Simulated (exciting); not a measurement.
**HoTe: single point with PBEsol**

HoTe:

```
Ho Te
1.0
     0.00000    3.04500    3.04500
     3.04500    0.00000    3.04500
     3.04500    3.04500    0.00000
Ho Te
1 1
Direct
  0.00000 0.00000 0.00000
  0.50000 0.50000 0.50000
```

```json
{
 "Program": "exciting (release sodium)",
 "Task": "single point",
 "Functional": "PBEsol",
 "Potentials or basis": "all-electron LAPW+lo, shipped species files, valence relativity iora*",
 "rgkmax": "9.5",
 "k mesh": "8 × 8 × 8",
 "Occupations": "fermi-dirac, width 0.05 eV",
 "Spin": "collinear spin, ferromagnetic start"
}
```

The band gap on the k mesh is none (metal or under the smearing width), the net moment is 3.32 μB per cell and the site moments are Ho +3.36; Te -0.01 μB. The all electrons inside the program's atomic spheres are Ho 64.31; Te 49.15 (radii Ho 2.3, Te 2.3 bohr).

Levels at points of the mesh, in eV from the Fermi level:
Spin up:
| k point | band 16 | band 17 | band 18 | band 19 | band 20 | band 21 | band 22 | band 23 | band 24 | band 25 |
| --- | --- | --- | --- | --- | --- | --- | --- | --- | --- | --- |
| (0.00, 0.00, 0.00) | -2.19 | -2.19 | -1.34 | -1.34 | -1.34 | 0.59 | 0.59 | 0.59 | 1.35 | 1.35 |
| (0.50, 0.00, 0.00) | -2.94 | -2.94 | -2.25 | -2.25 | -2.19 | 2.23 | 2.95 | 3.02 | 3.02 | 5.37 |
| (0.50, 0.50, 0.00) | -2.66 | -2.66 | -2.24 | -1.96 | -1.96 | -1.26 | 1.65 | 2.44 | 4.02 | 4.02 |
Spin down:
```tsv
k point	band 15	band 16	band 17	band 18	band 19	band 20
(0.00, 0.00, 0.00)	-0.44	-0.44	0.32	0.52	0.52	0.52
(0.50, 0.00, 0.00)	-0.53	-0.44	-0.03	0.10	0.10	0.42
(0.50, 0.50, 0.00)	-0.52	-0.39	-0.39	0.07	0.20	0.20
```

Wall time 9.6 min on 1 thread of Arm Neoverse V2, with other jobs on the host, peak memory 0.19 GiB.

Caveat: the magnetic or orbital state may not be the lowest; the log's total energy holds no entropy term; the free energy is that total less TS from the occupations; spin-orbit coupling is left out, which moves the levels of the heavy elements; without U or exact exchange the f levels are misplaced, which can close gaps and shift moments and volumes. The state reached can hang on the start; a lower one may exist.
